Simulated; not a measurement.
**ZrIn: a line through an energy map**

Aim: follow the energy of ZrIn (R-3m, No. 166; 2 atoms in the cell) along one coordinate, c/a of the conventional cell, with the other held at volume per atom = 23.89 Å³.

Method: DFT PBEsol, scalar-relativistic, plane waves, PAW.

3 further runs of the same task are left out: 2 that didn't finish, 1 set aside as unsound or not needed.

### Step 1. The starting structure

It takes space group R-3m (No. 166, trigonal). Conventional cell: a = 3.178 Å, b = 3.178 Å, c = 15.172 Å, α = 90.00°, β = 90.00°, γ = 120.00°. Zr (site symmetry -3m) is surrounded by 6 In at 3.12 Å and 6 Zr at 3.18 Å. Around In (site symmetry -3m) lie 6 Zr at 3.12 Å and 6 In at 3.18 Å.

As a file:

```
Zr In
1.0
     1.58897    0.91739    5.05734
    -1.58897    0.91739    5.05734
     0.00000   -1.83478    5.05734
Zr In
1 1
Direct
  0.50000 0.50000 0.50000
  0.00000 0.00000 0.00000
```

It goes back to an entry of the Materials Project, which need not be the stable form.

It is the result of an earlier relaxation at this level (volume 22.12 Å³/atom; gap on the mesh: none (metal)).

### Step 2. Plan of the line

The energy is mapped over volume and the cell's shape.

The axes are (1) volume per atom: 5 values from 20.35 to 23.89 Å³; (2) c/a of the conventional cell: 5 values from 3.98 to 5.73.

Nothing else is relaxed (symmetry fixes all fractional coordinates). Energies count from the relaxed crystal. Points are written as (first, second).

### Step 3. Point (23.89 Å³, 3.98)

File input.yaml:

```yaml
crystal:
  lattice:
    - [1.7322248743, 1.0001004975, 4.5959390364]
    - [-1.7322248743, 1.0001004975, 4.5959390364]
    - [0.0, -2.0002009949, 4.5959390364]
  atoms:
    - { symbol: Zr, position: [0.5, 0.5, 0.5] }
    - { symbol: In, position: [0.0, 0.0, 0.0] }
basis:
  ecutwfc: 420
kpoints:
  mp_grid: { grid: [18, 18, 18] }
hamiltonian:
  xc: pbesol
  pseudopotentials: { kind: paw }
scf:
  occupations: { method: gaussian, width: 0.15 }
output:
  forces: true
  stress: true
  eigenvalues: true
```

The run is started by

```console
dft run input.yaml --threads 1 --pin off --max-ram 2048MiB --backend cpu --events-out ev --progress --plain --runs-dir out
```

What it wrote, shortened:

```text
Warning: RAYON_NUM_THREADS=1 ignored (pool sized by the plan → 1); use --threads N
[...]
Pseudopotentials: kind: paw
Pseudopotential: Zr, paw, valence charge 12, recommended cutoff 420 eV (normal), Zr.paw
Pseudopotential: In, paw, valence charge 13, recommended cutoff 420 eV (normal), In.paw
Functional definition: PBEsol
[...]
Crystal: 2 atoms, lattice volume = 47.772 Å³
Basis set: ecut = 420 eV, 951 PW (Γ), FFT grids on a1−a3, a2−a3, a3, exchange–correlation on 48×48×72 points (8 copies of the dense FFT grid, shifted against one another)
Bands: 17, of which v1, the nominal top of the filled ones, is band 13 counted from 1 (12 counted from 0)
Symmetry: 12 space group operations
Space group: R-3m (ITA 166), of the structure as read, at distance tolerance 3.6e-5 Å
k-points: 580 of 5832
[...]
SCF iter   1: F=—  HF=-9654.259776 eV  |F-HF|=—  |Δ(HF+E_count)|=         —  Δρ=4.32e-3  dr2=8.48e-3  ethr=1.77e-3  ⟨swp⟩=5.1  Hψ=43738  notcnv=0
[...]
SCF iter   6: F=-9654.256242 eV  HF=-9654.256242 eV  |F-HF|=4.75e-9  |Δ(HF+E_count)|=   2.12e-7  Δρ=7.61e-6  dr2=2.12e-8  ethr=4.00e-10  ⟨swp⟩=6.1  Hψ=44827  notcnv=0
[...]
SCF converged after 6 iterations
Free energy (F): -9654.256242 eV
[...]
E sigma→0 (E₀):  -9654.245165 eV
Entropy (-TS):   -0.022155 eV (-11.077 meV/atom)
Fermi energy:    12.239834 eV
[...]
--- Forces (eV/Å), atoms counted from 1 ---
  atom   1  Zr    -0.00000000     0.00000000     0.00000000
  atom   2  In     0.00000000    -0.00000000     0.00000000
[...]
--- Stress (GPa, compression-positive) ---
       -6.020285      -0.000000       0.000000
       -0.000000      -6.020285       0.000000
        0.000000       0.000000       1.083252
  P = ⅓ Tr σ = -3.6524 GPa (-36.524 kbar)
--- Band table (eV; the first three rows and the last of 580) ---
  k-point 0: bands = ["-36.8053", "-14.9793", "-14.6073", "-14.6073", "-1.9227", "-1.9227", "-1.8785", "-1.7655", "-1.7655", "3.8428", "10.5606", "12.0336", "13.2807", "13.2807", "14.5986", "14.5986", "18.6849"]
[...]
```

Run time: 39 s. Hardware: 1 thread of Arm Neoverse N1, shared host; peak memory 0.64 GiB.

That is 118 meV/atom from the zero.

### Step 4. The run at (23.89 Å³, 4.36)

Changes to input.yaml since step 3:

```diff
@@ -2,5 +2,5 @@
   lattice:
-    - [1.7322248743, 1.0001004975, 4.5959390364]
-    - [-1.7322248743, 1.0001004975, 4.5959390364]
-    - [0.0, -2.0002009949, 4.5959390364]
+    - [1.6804762718, 0.9702234279, 4.8833520141]
+    - [-1.6804762718, 0.9702234279, 4.8833520141]
+    - [0.0, -1.9404468558, 4.8833520141]
   atoms:
```

The run is started by

```console
dft run input.yaml --threads 1 --pin off --max-ram 2048MiB --backend cpu --events-out ev --progress --plain --runs-dir out
```

What it wrote, shortened:

```text
Warning: RAYON_NUM_THREADS=1 ignored (pool sized by the plan → 1); use --threads N
[...]
[... 4 set-up lines as earlier in the session ...]
[...]
Crystal: 2 atoms, lattice volume = 47.772 Å³
Basis set: ecut = 420 eV, 935 PW (Γ), FFT grids on a1−a3, a2−a3, a3, exchange–correlation on 48×48×72 points (8 copies of the dense FFT grid, shifted against one another)
Bands: 17, of which v1, the nominal top of the filled ones, is band 13 counted from 1 (12 counted from 0)
[... 2 set-up lines as earlier in the session ...]
k-points: 580 of 5832
[...]
SCF iter   1: F=—  HF=-9654.376152 eV  |F-HF|=—  |Δ(HF+E_count)|=         —  Δρ=4.21e-3  dr2=8.45e-3  ethr=1.77e-3  ⟨swp⟩=5.1  Hψ=43031  notcnv=0
[...]
SCF iter   6: F=-9654.372925 eV  HF=-9654.372925 eV  |F-HF|=2.17e-9  |Δ(HF+E_count)|=   1.57e-7  Δρ=6.60e-6  dr2=1.43e-8  ethr=4.00e-10  ⟨swp⟩=6.0  Hψ=44543  notcnv=0
[...]
SCF converged after 6 iterations
Free energy (F): -9654.372925 eV
[...]
E sigma→0 (E₀):  -9654.361520 eV
Entropy (-TS):   -0.022811 eV (-11.406 meV/atom)
Fermi energy:    12.198851 eV
[...]
--- Forces (eV/Å), atoms counted from 1 ---
  atom   1  Zr     0.00000000     0.00000000     0.00000000
  atom   2  In    -0.00000000     0.00000000    -0.00000000
[...]
--- Stress (GPa, compression-positive) ---
       -6.912457      -0.000000      -0.000000
       -0.000000      -6.912457       0.000000
       -0.000000       0.000000      -1.712501
  P = ⅓ Tr σ = -5.1791 GPa (-51.791 kbar)
--- Band table (eV; the first three rows and the last of 580) ---
  k-point 0: bands = ["-36.7046", "-14.8590", "-14.4530", "-14.4530", "-1.9494", "-1.9494", "-1.9180", "-1.7425", "-1.7425", "3.7640", "10.1866", "11.3540", "13.3760", "13.3760", "14.9832", "14.9832", "17.6285"]
[...]
```

Run time: 39 s. Hardware: 1 thread of Arm Neoverse N1, shared host; peak memory 0.64 GiB.

Energy on the map's scale: 59 meV/atom.

### Step 5. Grid point (23.89 Å³, 4.77)

Changes to input.yaml since step 4:

```diff
@@ -2,5 +2,5 @@
   lattice:
-    - [1.6804762718, 0.9702234279, 4.8833520141]
-    - [-1.6804762718, 0.9702234279, 4.8833520141]
-    - [0.0, -1.9404468558, 4.8833520141]
+    - [1.6302668879, 0.9412350266, 5.1887815263]
+    - [-1.6302668879, 0.9412350266, 5.1887815263]
+    - [0.0, -1.8824700532, 5.1887815263]
   atoms:
```

The run is started by

```console
dft run input.yaml --threads 1 --pin off --max-ram 2048MiB --backend cpu --events-out ev --progress --plain --runs-dir out
```

What it wrote, shortened:

```text
Warning: RAYON_NUM_THREADS=1 ignored (pool sized by the plan → 1); use --threads N
[...]
[... 4 set-up lines as earlier in the session ...]
[...]
Crystal: 2 atoms, lattice volume = 47.772 Å³
Basis set: ecut = 420 eV, 947 PW (Γ), FFT grids on a1−a3, a2−a3, a3, exchange–correlation on 48×48×80 points (8 copies of the dense FFT grid, shifted against one another)
Bands: 17, of which v1, the nominal top of the filled ones, is band 13 counted from 1 (12 counted from 0)
[... 2 set-up lines as earlier in the session ...]
k-points: 580 of 5832
[...]
SCF iter   1: F=—  HF=-9654.421703 eV  |F-HF|=—  |Δ(HF+E_count)|=         —  Δρ=4.27e-3  dr2=1.31e-2  ethr=1.77e-3  ⟨swp⟩=5.1  Hψ=43328  notcnv=0
[...]
SCF iter   6: F=-9654.417991 eV  HF=-9654.417991 eV  |F-HF|=2.82e-9  |Δ(HF+E_count)|=   9.47e-8  Δρ=5.50e-6  dr2=1.08e-8  ethr=4.00e-10  ⟨swp⟩=5.7  Hψ=44546  notcnv=0
[...]
SCF converged after 6 iterations
Free energy (F): -9654.417991 eV
[...]
E sigma→0 (E₀):  -9654.408148 eV
Entropy (-TS):   -0.019686 eV (-9.843 meV/atom)
Fermi energy:    12.225318 eV
[...]
--- Forces (eV/Å), atoms counted from 1 ---
  atom   1  Zr     0.00000000     0.00000000     0.00000000
  atom   2  In     0.00000000     0.00000000    -0.00000000
[...]
--- Stress (GPa, compression-positive) ---
       -5.908488       0.000000       0.000000
        0.000000      -5.908488       0.000000
        0.000000       0.000000      -6.745510
  P = ⅓ Tr σ = -6.1875 GPa (-61.875 kbar)
--- Band table (eV; the first three rows and the last of 580) ---
  k-point 0: bands = ["-36.6252", "-14.7745", "-14.2943", "-14.2943", "-2.0025", "-2.0025", "-1.9854", "-1.7296", "-1.7296", "3.6658", "9.8110", "10.7632", "13.4633", "13.4633", "15.3760", "15.3760", "16.5636"]
[...]
```

It took 38 s on 1 thread of Arm Neoverse N1, shared host; peak memory 0.64 GiB.

Energy on the map's scale: 37 meV/atom.

### Step 6. The run at (23.89 Å³, 5.23)

Changes to input.yaml since step 5:

```diff
@@ -2,5 +2,5 @@
   lattice:
-    - [1.6302668879, 0.9412350266, 5.1887815263]
-    - [-1.6302668879, 0.9412350266, 5.1887815263]
-    - [0.0, -1.8824700532, 5.1887815263]
+    - [1.5815580582, 0.9131129706, 5.5133113909]
+    - [-1.5815580582, 0.9131129706, 5.5133113909]
+    - [0.0, -1.8262259413, 5.5133113909]
   atoms:
```

The run is started by

```console
dft run input.yaml --threads 1 --pin off --max-ram 2048MiB --backend cpu --events-out ev --progress --plain --runs-dir out
```

What it wrote, shortened:

```text
Warning: RAYON_NUM_THREADS=1 ignored (pool sized by the plan → 1); use --threads N
[...]
[... 4 set-up lines as earlier in the session ...]
[...]
Crystal: 2 atoms, lattice volume = 47.772 Å³
Basis set: ecut = 420 eV, 931 PW (Γ), FFT grids on a1−a3, a2−a3, a3, exchange–correlation on 48×48×80 points (8 copies of the dense FFT grid, shifted against one another)
Bands: 17, of which v1, the nominal top of the filled ones, is band 13 counted from 1 (12 counted from 0)
[... 2 set-up lines as earlier in the session ...]
k-points: 580 of 5832
[...]
SCF iter   1: F=—  HF=-9654.333092 eV  |F-HF|=—  |Δ(HF+E_count)|=         —  Δρ=5.07e-3  dr2=3.52e-2  ethr=1.77e-3  ⟨swp⟩=5.0  Hψ=44008  notcnv=0
[...]
SCF iter   6: F=-9654.325841 eV  HF=-9654.325841 eV  |F-HF|=9.95e-10  |Δ(HF+E_count)|=   8.06e-8  Δρ=5.08e-6  dr2=6.64e-9  ethr=4.00e-10  ⟨swp⟩=5.8  Hψ=44873  notcnv=0
[...]
SCF converged after 6 iterations
Free energy (F): -9654.325841 eV
[...]
E sigma→0 (E₀):  -9654.315983 eV
Entropy (-TS):   -0.019718 eV (-9.859 meV/atom)
Fermi energy:    12.317535 eV
[...]
--- Forces (eV/Å), atoms counted from 1 ---
  atom   1  Zr     0.00000000     0.00000000    -0.00000000
  atom   2  In     0.00000000     0.00000000    -0.00000000
[...]
--- Stress (GPa, compression-positive) ---
       -2.804654       0.000000      -0.000000
        0.000000      -2.804654       0.000000
        0.000000       0.000000     -12.378270
  P = ⅓ Tr σ = -5.9959 GPa (-59.959 kbar)
--- Band table (eV; the first three rows and the last of 580) ---
  k-point 0: bands = ["-36.5712", "-14.7306", "-14.1319", "-14.1319", "-2.0813", "-2.0765", "-2.0765", "-1.7278", "-1.7278", "3.5454", "9.4447", "10.2603", "13.5334", "13.5334", "15.5090", "15.7658", "15.7658"]
[...]
```

Wall time 38 s (1 thread of Arm Neoverse N1, shared host); peak memory 0.65 GiB.

Energy on the map's scale: 83 meV/atom.

### Step 7. The run at (23.89 Å³, 5.73)

Changes to input.yaml since step 6:

```diff
@@ -2,5 +2,5 @@
   lattice:
-    - [1.5815580582, 0.9131129706, 5.5133113909]
-    - [-1.5815580582, 0.9131129706, 5.5133113909]
-    - [0.0, -1.8262259413, 5.5133113909]
+    - [1.534309937, 0.8858342552, 5.8580976269]
+    - [-1.534309937, 0.8858342552, 5.8580976269]
+    - [0.0, -1.7716685103, 5.8580976269]
   atoms:
```

The run is started by

```console
dft run input.yaml --threads 1 --pin off --max-ram 2048MiB --backend cpu --events-out ev --progress --plain --runs-dir out
```

What it wrote, shortened:

```text
Warning: RAYON_NUM_THREADS=1 ignored (pool sized by the plan → 1); use --threads N
[...]
[... 4 set-up lines as earlier in the session ...]
[...]
Crystal: 2 atoms, lattice volume = 47.772 Å³
Basis set: ecut = 420 eV, 955 PW (Γ), FFT grids on a1−a3, a2−a3, a3, exchange–correlation on 48×48×90 points (8 copies of the dense FFT grid, shifted against one another)
Bands: 17, of which v1, the nominal top of the filled ones, is band 13 counted from 1 (12 counted from 0)
[... 2 set-up lines as earlier in the session ...]
k-points: 580 of 5832
[...]
SCF iter   1: F=—  HF=-9654.080286 eV  |F-HF|=—  |Δ(HF+E_count)|=         —  Δρ=5.62e-3  dr2=4.73e-2  ethr=1.77e-3  ⟨swp⟩=5.1  Hψ=44538  notcnv=0
[...]
SCF iter   6: F=-9654.072063 eV  HF=-9654.072063 eV  |F-HF|=2.10e-9  |Δ(HF+E_count)|=   1.43e-8  Δρ=5.70e-6  dr2=1.14e-8  ethr=4.00e-10  ⟨swp⟩=5.8  Hψ=44716  notcnv=0
[...]
SCF converged after 6 iterations
Free energy (F): -9654.072063 eV
[...]
E sigma→0 (E₀):  -9654.062236 eV
Entropy (-TS):   -0.019654 eV (-9.827 meV/atom)
Fermi energy:    12.401628 eV
[...]
--- Forces (eV/Å), atoms counted from 1 ---
  atom   1  Zr     0.00000000     0.00000000    -0.00000000
  atom   2  In    -0.00000000    -0.00000000     0.00000000
[...]
--- Stress (GPa, compression-positive) ---
        1.643245      -0.000000      -0.000000
       -0.000000       1.643245      -0.000000
        0.000000      -0.000000     -16.590644
  P = ⅓ Tr σ = -4.4347 GPa (-44.347 kbar)
--- Band table (eV; the first three rows and the last of 580) ---
  k-point 0: bands = ["-36.5054", "-14.6814", "-13.9301", "-13.9301", "-2.2300", "-2.1850", "-2.1850", "-1.7560", "-1.7560", "3.3884", "9.1159", "9.8384", "13.6019", "13.6019", "14.5077", "16.1774", "16.1774"]
[...]
```

Run time: 39 s. Hardware: 1 thread of Arm Neoverse N1, shared host; peak memory 0.64 GiB.

Energy on the map's scale: 210 meV/atom.

### Step 8. Changed: hubbard.sites [{species: Zr, l: d, u_eff: 6.0}], hubbard.double_counting fll, ecutwfc left out

Changes to input.yaml since step 7:

```diff
@@ -8,4 +8,2 @@
     - { symbol: In, position: [0.0, 0.0, 0.0] }
-basis:
-  ecutwfc: 420
 kpoints:
@@ -15,2 +13,3 @@
   pseudopotentials: { kind: paw }
+  hubbard: { sites: [{ species: Zr, l: d, u_eff: 6.0 }], double_counting: fll }
 scf:
@@ -19,3 +18,3 @@
   forces: true
+  eigenvalues: true
   stress: true
-  eigenvalues: true
```

The run is started by

```console
dft run input.yaml --threads 1 --pin off --max-ram 2048MiB --backend cpu --events-out ev --progress --plain --runs-dir out
```

What it wrote, shortened:

```text
Warning: RAYON_NUM_THREADS=1 ignored (pool sized by the plan → 1); use --threads N
[...]
Zr: projections on atomic orbitals take those of the free atom [Ar 3d10] 4s2 4p6 4d2 5s2, of charge +0.00 (hamiltonian.pseudopotentials.projection_atoms); the dataset's partial waves leave at most 4.4e-6 of an orbital's norm unspanned inside its sphere
In: projections on atomic orbitals take those of the free atom [Kr] 4d10 5s2 5p1, of charge +0.00 (hamiltonian.pseudopotentials.projection_atoms); the dataset's partial waves leave at most 3.8e-6 of an orbital's norm unspanned inside its sphere
[...]
[... 4 set-up lines as earlier in the session ...]
[...]
Crystal: 2 atoms, lattice volume = 47.772 Å³
[...]
SCF iter   9: F=-9647.983142 eV  HF=-9647.983142 eV  |F-HF|=6.59e-9  |Δ(HF+E_count)|=   5.20e-7  Δρ=6.95e-6  dr2=2.12e-8  ethr=4.00e-10  ⟨swp⟩=6.4  Hψ=48131  notcnv=0
[...]
SCF converged after 9 iterations
Free energy (F): -9647.983142 eV
[...]
E sigma→0 (E₀):  -9647.974447 eV
Entropy (-TS):   -0.017390 eV (-8.695 meV/atom)
Fermi energy:    12.868608 eV
[...]
--- Forces (eV/Å), atoms counted from 1 ---
  atom   1  Zr     0.00000000     0.00000000    -0.00000000
  atom   2  In    -0.00000000    -0.00000000     0.00000000
[...]
--- Stress (GPa, compression-positive) ---
        7.727651      -0.000000      -0.000000
       -0.000000       7.727651      -0.000000
       -0.000000      -0.000000     -10.483066
  P = ⅓ Tr σ = 1.6574 GPa (16.574 kbar)
--- Band table (eV; the first three rows and the last of 580) ---
  k-point 0: bands = ["-37.1421", "-15.5023", "-14.4543", "-14.4543", "-1.7894", "-1.7311", "-1.7311", "-1.3147", "-1.3147", "3.6614", "9.6319", "9.8580", "13.6248", "13.6248", "15.1014", "17.6064", "17.6064"]
[...]
Occupation matrices written to <dir>
```

Run time: 67 s. Hardware: 1 thread of Arm Neoverse N1, shared host; peak memory 0.97 GiB.

| run | ending | energy change | pressure (GPa) | gap (eV) | force (eV/Å) | cycles | time |
| --- | --- | --- | --- | --- | --- | --- | --- |
| step 7 | converged | 0 | -4.4 | 0.00 | 0.00 | 6 | 39 s |
| variant | converged | +3.04 eV/atom (U changed: no physical gain or loss) | 1.7 | 0.00 | 0.00 | 9 | 67 s |

Changing the Hubbard U moves the energy by +3.04 eV/atom, and the pressure goes from -4.4 to 1.7 GPa. The U term adds an energy of its own, so the shift says nothing about which run is better. Cost: 9 SCF cycles against 6, 67 s against 39 s.

### Step 9. What came out

| c/a of the conventional cell | step | energy (meV/atom) | slope (meV/atom per unit) | pressure (GPa) |
| --- | --- | --- | --- | --- |
| 3.98 | 3 | 118 | −177 | −3.65 |
| 4.36 | 4 | 59 | −119 | −5.18 |
| 4.77 | 5 | 37 | 17 | −6.19 |
| 5.23 | 6 | 83 | 182 | −6.00 |
| 5.73 | 7 | 210 | 316 | −4.43 |

Energies count from the relaxed crystal. Slopes come from the forces (and the stress, where the cell changes), not from differences of energies.

| run | outcome |
| --- | --- |
| step 8, run with hubbard.sites [{species: Zr, l: d, u_eff: 6.0}], hubbard.double_counting fll, ecutwfc left out (against step 7) | +3.04 eV/atom; the pressure goes from -4.4 to 1.7 GPa |

Along the line the energy is lowest at 4.77, 37 meV/atom from the zero. A fit to energies and slopes at the lowest point and its two neighbours puts the minimum at 4.727, with a curvature of about 360 meV/atom per (unit)². The highest point computed, at 5.73, lies 173 meV/atom above the lowest. This is one cut through a surface in two coordinates; the map's lowest point lies off it.
